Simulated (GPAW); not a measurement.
# TePb2S (R-3m) in GPAW: single point with PBEsol

Aim: the single point of TePb2S with PBEsol.

All numbers are computed with GPAW 26.7.0; they aren't measurements. Logs are shortened: lines on timing, memory, paths and dates and some standing lists are left out, and cuts for length are marked. The log counts tension as positive stress, the text compression.

## Step 1: The structure

The structure is trigonal, space group R-3m (No. 166). The conventional cell has a = 4.444 Å, b = 4.444 Å, c = 21.780 Å, α = 90.00°, β = 90.00°, γ = 120.00°. Pb (site symmetry 3m) is surrounded by 3 S at 3.04 Å and 3 Te at 3.25 Å. Te (site symmetry -3m) has 6 Pb at 3.25 Å as nearest neighbours. Around S (site symmetry -3m) lie 6 Pb at 3.04 Å.

The cell comes from a database or a generator and needn't be the stable form of this composition.

## Step 2: Single point, PBEsol

Contents of run.py:

```python
from ase import Atoms
from ase.dft.bandgap import bandgap
from ase.io import write
from ase.units import GPa
from gpaw import GPAW, PW, setup_paths

setup_paths.insert(0, '.')

atoms = Atoms(['Pb', 'Pb', 'Te', 'S'],
              cell=[[2.2219760738, 1.2828584843, 7.2598916063],
                    [-2.2219760738, 1.2828584843, 7.2598916063],
                    [0.0, -2.5657169687, 7.2598916063]],
              scaled_positions=[[0.258288, 0.258288, 0.258288],
                                [0.741712, 0.741712, 0.741712],
                                [0.5, 0.5, 0.5],
                                [0.0, 0.0, 0.0]],
              pbc=True)

calc = GPAW(mode=PW(450),
            xc='PBEsol',
            kpts={'size': (6, 6, 6), 'gamma': True},
            occupations={'name': 'fermi-dirac', 'width': 0.05},
            nbands=33,
            maxiter=120,
            txt='gpaw.txt')
atoms.calc = calc
energy = atoms.get_potential_energy()
forces = atoms.get_forces()
stress = atoms.get_stress()
calc.write('gs.gpw')
write('result.traj', atoms)
print(f'Energy: {energy:.6f} eV')
print('Forces (eV/A):')
print(forces.round(4))
print('Stress (GPa):', (stress / GPa).round(3))
print('Fermi level:', round(calc.get_fermi_level(), 4), 'eV')
print(f'Gap: {bandgap(calc)[0]:.4f} eV, direct: {bandgap(calc, direct=True)[0]:.4f} eV')
```

Potentials or basis: PAW data sets generated in the run's folder for this functional, pw.

On the command line:

```
$ gpaw-setup -f PBEsol Pb S Te
$ OMP_NUM_THREADS=1 python run.py
```

gpaw.txt:

```text
__  _  _
 | _ |_)|_||  |
 |__||  | ||/\| - 26.7.0

Input parameters:
  mode=PW(ecut=450.00000000000006),
  kpts=MonkhorstPack(size=(6, 6, 6), gamma=True),
  maxiter=120,
  nbands=33,
  occupations=Occupations(name='fermi-dirac', width=0.05),
  xc=XC(name='PBEsol')

Diagonalizing LCAO Hamiltonian
Converting LCAO to pw mode

       Pb

       Te

       Pb

       S

Atoms  # Å, Bohr magnetons
|   | symbol |         x |         y |         z |    initial magnetic moments |
|---|--------|-----------|-----------|-----------|-----------------------------|
| 0 |     Pb | -0.000000 | -0.000000 |  5.625429 | ( 0.0000,  0.0000,  0.0000) |
| 1 |     Pb |  0.000000 | -0.000000 | 16.154246 | ( 0.0000,  0.0000,  0.0000) |
| 2 |     Te |  0.000000 | -0.000000 | 10.889837 | ( 0.0000,  0.0000,  0.0000) |
| 3 |      S |  0.000000 |  0.000000 |  0.000000 | ( 0.0000,  0.0000,  0.0000) |

Unit cell  # Å
| periodic |         x |         y |        z |  lengths |    angles |
|----------|-----------|-----------|----------|----------|-----------|
|      yes |  2.221976 |  1.282858 | 7.259892 | 7.699930 | 33.544838 |
|      yes | -2.221976 |  1.282858 | 7.259892 | 7.699930 | 33.544838 |
|      yes |  0.000000 | -2.565717 | 7.259892 | 7.699930 | 33.544838 |

Number of symmetries: 12
Symmetry operations  # r_c * U_cc + t_c -> r_c
|    | kind |            matrix            |
|----|------|------------------------------|
|  0 |  E   |  1, 0, 0,  0, 1, 0,  0, 0, 1 |
|  1 |  σ   |  1, 0, 0,  0, 0, 1,  0, 1, 0 |
|  2 |  σ   |  0, 1, 0,  1, 0, 0,  0, 0, 1 |
|  3 |  C3  |  0, 1, 0,  0, 0, 1,  1, 0, 0 |
|  4 |  C3  |  0, 0, 1,  1, 0, 0,  0, 1, 0 |
|  5 |  σ   |  0, 0, 1,  0, 1, 0,  1, 0, 0 |
|  6 |  C2  |  0, 0,-1,  0,-1, 0, -1, 0, 0 |
|  7 |  S6  |  0, 0,-1, -1, 0, 0,  0,-1, 0 |
|  8 |  S6  |  0,-1, 0,  0, 0,-1, -1, 0, 0 |
|  9 |  C2  |  0,-1, 0, -1, 0, 0,  0, 0,-1 |
| 10 |  C2  | -1, 0, 0,  0, 0,-1,  0,-1, 0 |
| 11 |  i   | -1, 0, 0,  0,-1, 0,  0, 0,-1 |

BZ-sampling:
  Number of BZ points: 216
  Number of IBZ points: 32

  Monkhorst-Pack size: [6, 6, 6]
  Monkhorst-Pack shift: [0.08333333333333333, 0.08333333333333333, 0.08333333333333333]

K-points  # in reciprocal-cell coordinates
|     |                                coordinates |     weight |
|-----|--------------------------------------------|------------|
|   0 | (  0.00000000,   0.00000000,   0.00000000) | 0.00462963 |
|   1 | (  0.16666667,   0.00000000,  -0.16666667) | 0.02777778 |
|   2 | (  0.16666667,   0.00000000,   0.00000000) | 0.02777778 |
|   3 | (  0.16666667,   0.16666667,  -0.16666667) | 0.02777778 |
|   4 | (  0.16666667,   0.16666667,   0.00000000) | 0.02777778 |
|   5 | (  0.16666667,   0.16666667,   0.16666667) | 0.00925926 |
|   6 | (  0.33333333,  -0.16666667,  -0.16666667) | 0.02777778 |
|   7 | (  0.33333333,   0.00000000,  -0.33333333) | 0.02777778 |
|   8 | (  0.33333333,   0.00000000,  -0.16666667) | 0.05555556 |
|   9 | (  0.33333333,   0.00000000,   0.00000000) | 0.02777778 |
| ... |                                            |            |
|  31 | (  0.50000000,   0.50000000,   0.50000000) | 0.00462963 |

Plane wave coefficients: 2713
Cutoff: 450.00000000000006 eV

Spin-components: 1 (collinear spins)
Bands:           33
Projectors:      22
Spin-degeneracy: 2
Datatype:        complex128

Parallelization:
  kpt:    1
  domain: 1
  band:   1

Density:
  Valence electrons: 40.0
  Components: 1
  Grid points: [40 40 40]
  Charge: 0.0  # |e|

Potential:
  Grid points: [40 40 40]

species:
  Pb:
    name:    Lead
    Z:       82.0
    valence: 14
    core:    68
    charge:  0.0  # [|e|]
    compensation charges:
      type: gauss
      rc: 0.38  # [Å]
      lmax: 2
    cutoffs:
      filter: 2.36  # [Å]
      core: 2.43  # [Å]
    projectors
    | kind |    occ | energy [eV] | rcut [Å] |
    |------|--------|-------------|----------|
    |   6s |  2.000 |     -12.024 |    1.259 |
    |   6p |  2.000 |      -3.525 |    1.275 |
    |   5d | 10.000 |     -21.194 |    1.217 |
    |    s |        |      15.187 |    1.259 |
    |    p |        |      23.686 |    1.275 |
    |    d |        |       6.017 |    1.217 |

    Using partial waves for Pb as LCAO basis

  Te:
    name:    Tellurium
    Z:       52.0
    valence: 6
    core:    46
    charge:  0.0  # [|e|]
    compensation charges:
      type: gauss
      rc: 0.36  # [Å]
      lmax: 2
    cutoffs:
      filter: 2.09  # [Å]
      core: 3.17  # [Å]
    projectors
    | kind |    occ | energy [eV] | rcut [Å] |
    |------|--------|-------------|----------|
    |   5s |  2.000 |     -15.132 |    1.180 |
    |   5p |  4.000 |      -5.970 |    1.196 |
    |    s |        |      12.080 |    1.180 |
    |    p |        |      21.241 |    1.196 |
    |    d |        |       0.000 |    1.238 |

    Using partial waves for Te as LCAO basis

  S:
    name:    Sulfur
    Z:       16.0
    valence: 6
    core:    10
    charge:  0.0  # [|e|]
    compensation charges:
      type: gauss
      rc: 0.24  # [Å]
      lmax: 2
    cutoffs:
      filter: 1.77  # [Å]
      core: 1.66  # [Å]
    projectors
    | kind |    occ | energy [eV] | rcut [Å] |
    |------|--------|-------------|----------|
    |   3s |  2.000 |     -17.192 |    0.974 |
    |   3p |  4.000 |      -6.978 |    0.979 |
    |    s |        |      10.020 |    0.974 |
    |    p |        |      20.234 |    0.979 |
    |    d |        |       0.000 |    0.900 |

    Using partial waves for S as LCAO basis

Reference energy: -1329798.096429  # eV

eigensolver:
  PPCG
  Converge bands: occupied
  niter=2

density mixing:
  MSR1-Mixer
  Pratt-step length: 0.05
  Maximum mixing coefficient: 0.75
  Old densities: 10
  SVD Regularization: 0.005
  Good broyden scale: 1.0
  Trust region scale: 1.0
  Backstep threshold: 4.0
  History deletion threshold: 6.0
  Fourier metric: weight=20.0, sigma=0.015

occupation numbers:
  Fermi-Dirac:
    width: 0.0500  # eV

poisson solver:
  ecut: 3600.0000000000005  # eV

xc functional:
  name: PBEsol with 2 nearest neighbor stencil

convergence criteria:
- Maximum [total energy] change in last 3 cyles: 0.0005 eV / valence electron
- Maximum integral of absolute [dens]ity change: 0.0001 electrons / valence electron
- Maximum integral of absolute [eigenst]ate change: 4e-08 eV^2 / valence electron
maximum number of iterations: 120

SCF iterations
|iter     | |      energy | eigst |  dens |
|---------|-|-------------|-------|-------|
|iter:   1| |  -18.611669 | -0.10 |       |
|iter:   2| |  -18.470768 | -1.86 | -1.25 |
|iter:   3| |  -18.032536 | -1.79 | -1.30 |
|iter:   4| |  -18.029201 | -3.53 | -1.83 |
|iter:   5| |  -18.031407c| -3.81 | -2.19 |
|iter:   6| |  -18.028950c| -4.18 | -2.51 |
|iter:   7| |  -18.028967c| -5.62 | -3.23 |
|iter:   8| |  -18.028970c| -6.62 | -3.70 |
|iter:   9| |  -18.028971c| -7.93c| -4.50c|

Converged in 9 steps
Energy contributions relative to reference atoms: (reference = -1329798.096429)

Energy contributions:
  Kinetic:          25.854442
  Coulomb:         -28.578584
  Zero:              0.153843
  External:          0.000000
  Xc:              -15.458623
  Entropy:          -0.000096
  Spinorbit:         0.000000
  ----------------------------
  Free energy:     -18.029018
  Extrapolated:    -18.028971

dipole moment: (0.000000, 0.000000, -69.920676)  # |e|*Ang

Fermi level: 5.502
Eigenvalues  # (at kpt = [0.000, 0.000, 0.000])
| band index |      eig [eV] | occ [0-2] |
|------------|---------------|-----------|
|          0 |       -11.393 |     2.000 |
|        ... |               |           |
|         12 |        -3.149 |     2.000 |
|         13 |        -0.675 |     2.000 |
|         14 |         3.334 |     2.000 |
|         15 |         3.334 |     2.000 |
|         16 |         3.703 |     2.000 |
|         17 |         4.581 |     2.000 |
[... 8 lines left out ...]
|         26 |        11.414 |     0.000 |
|         27 |        11.557 |     0.000 |
|        ... |               |           |
|         32 |        13.794 |     0.000 |

Gap: 0.517 eV
Transition (v -> c):
  (s=0, k=0, n=19, [0.00, 0.00, 0.00]) -> (s=0, k=28, n=20, [0.50, 0.50, 0.00])
Direct/indirect transitions are different
Direct gap: 0.552 eV
Transition at: (s=0, k=28, n=19, [0.50, 0.50, 0.00])

Forces  # eV/Ang
|        x |        y |        z |
|----------|----------|----------|
|  0.00000 | -0.00000 |  0.02645 |  # Pb   0
| -0.00000 |  0.00000 | -0.02645 |  # Pb   1
| -0.00000 | -0.00000 |  0.00000 |  # Te   2
|  0.00000 |  0.00000 | -0.00000 |  # S    3

Stress tensor  # eV/Ang^3
|         x |         y |        z |
|-----------|-----------|----------|
|  0.021141 | -0.000000 | 0.000000 |
| -0.000000 |  0.021141 | 0.000000 |
|  0.000000 |  0.000000 | 0.021093 |

# Writing to gs.gpw (mode='')
```

Run time: 1.7 min. Hardware: 1 thread of Arm Neoverse V2, shared host; peak memory 0.3 GiB.

What came out:

```
Free energy            : -18.0290 eV
Pressure               : -3.4 GPa
Largest force          : 0.026 eV/Å
Band gap on the k mesh : 0.52 eV, indirect (least direct gap 0.55 eV)
```

Forces on the atoms (eV/Å):
```
Pb   0.000  0.000  0.026
Pb   0.000  0.000 -0.026
Te   0.000  0.000  0.000
S    0.000  0.000  0.000
```

Levels at points of the mesh, in eV from the valence-band top:
| k point | band 16 | band 17 | band 18 | band 19 | band 20 | band 21 | band 22 | band 23 | band 24 | band 25 |
| --- | --- | --- | --- | --- | --- | --- | --- | --- | --- | --- |
| (0.00, 0.00, 0.00) | -1.91 | -1.55 | -0.67 | -0.67 | 0.00 | 0.63 | 1.61 | 1.61 | 4.46 | 4.46 |
| (0.50, 0.00, 0.00) | -3.07 | -2.64 | -1.97 | -1.88 | -1.74 | 2.97 | 3.03 | 3.36 | 3.50 | 3.72 |
| (0.50, 0.50, 0.00) | -2.95 | -2.83 | -1.14 | -1.00 | -0.03 | 0.52 | 1.64 | 1.68 | 3.65 | 5.15 |
| (0.50, 0.50, 0.50) | -1.91 | -1.00 | -0.84 | -0.78 | -0.78 | 2.19 | 2.48 | 2.61 | 2.61 | 2.98 |

Caveat: the cutoff is short for stress and forces, so pressures can be off by a GPa or more; spin-orbit coupling is left out, which as a rule narrows the gap of such compounds by several tenths of an eV; the program warned that so skewed a cell can give wrong results. A k mesh can miss the band edges.
